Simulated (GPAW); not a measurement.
# IrRu in GPAW: convergence with k mesh

Input of the first run (k mesh 3 × 3 × 2); the others differ in this setting and in those tied to it:

Contents of run.py:

```python
from ase.dft.bandgap import bandgap
from ase.io import read, write
from ase.units import GPa
from gpaw import GPAW, PW

atoms = read('IrRu.xyz')

calc = GPAW(mode=PW(600),
            xc='PBE',
            kpts={'size': (3, 3, 2), 'gamma': True},
            occupations={'name': 'fermi-dirac', 'width': 0.05},
            nbands=29,
            convergence={'density': 1e-05, 'energy': 1e-05},
            maxiter=100,
            txt='gpaw.txt')
atoms.calc = calc
energy = atoms.get_potential_energy()
forces = atoms.get_forces()
stress = atoms.get_stress()
calc.write('gs.gpw')
write('result.traj', atoms)
print(f'Energy: {energy:.6f} eV')
print('Forces (eV/A):')
print(forces.round(4))
print('Stress (GPa):', (stress / GPa).round(3))
print('Fermi level:', round(calc.get_fermi_level(), 4), 'eV')
print(f'Gap: {bandgap(calc)[0]:.4f} eV, direct: {bandgap(calc, direct=True)[0]:.4f} eV')
```

The input IrRu.xyz:

```xyz
2
Lattice="2.7249110840 0.0000000000 0.0000000000 -1.3624555420 2.3598422218 0.0000000000 0.0000000000 0.0000000000 4.3306976446" Properties=species:S:1:pos:R:3 pbc="T T T"
Ir     0.0000000000      0.0000000000      2.1653488223
Ru     1.3624555421      0.7866140739      0.0000000000
```

Potentials or basis: GPAW PAW data sets (gpaw-data 1.2.1), pw.

Launch:

```bash
$ OMP_NUM_THREADS=1 python run.py
```

The cell comes from a database or a generator and needn't be the stable form of this composition.

Hardware: 1 thread of Intel(R) Xeon(R) 6975P-C (Granite Rapids), on a shared host.

Question: The values tried are 3 × 3 × 2, 4 × 4 × 2, 5 × 5 × 3, 6 × 6 × 3, 7 × 7 × 4, 8 × 8 × 5, 10 × 10 × 6, 12 × 12 × 7, 15 × 15 × 8, loosest first. From which on does the pressure stay within 0.1 GPa of the tightest run that finished?

Answer: From 12 × 12 × 7 on.

```csv
k mesh,"energy less the tightest run, at zero smearing (meV/atom)",pressure (GPa),SCF cycles,CPU time (s),peak memory (GiB)
3 × 3 × 2,572.23,15.95,13,3.8,0.15
4 × 4 × 2,-156.14,1.21,11,3.8,0.15
5 × 5 × 3,24.01,4.26,11,4.4,0.15
6 × 6 × 3,36.98,5.39,11,5.5,0.15
7 × 7 × 4,-4.90,3.95,11,8.1,0.15
8 × 8 × 5,0.08,4.46,11,9.2,0.16
10 × 10 × 6,-12.28,3.98,11,16,0.17
12 × 12 × 7,-2.07,4.27,10,19,0.18
15 × 15 × 8,0.00,4.29,10,33,0.22
```

Not settled before the last step: the energy (to 1 meV/atom). Meshes of other sizes hit other points, so gaps and Fermi surfaces needn't settle smoothly. The tightest run that finished is the yardstick and may itself not be fully converged.

Spin-orbit coupling is left out, which matters for the levels of Ir.
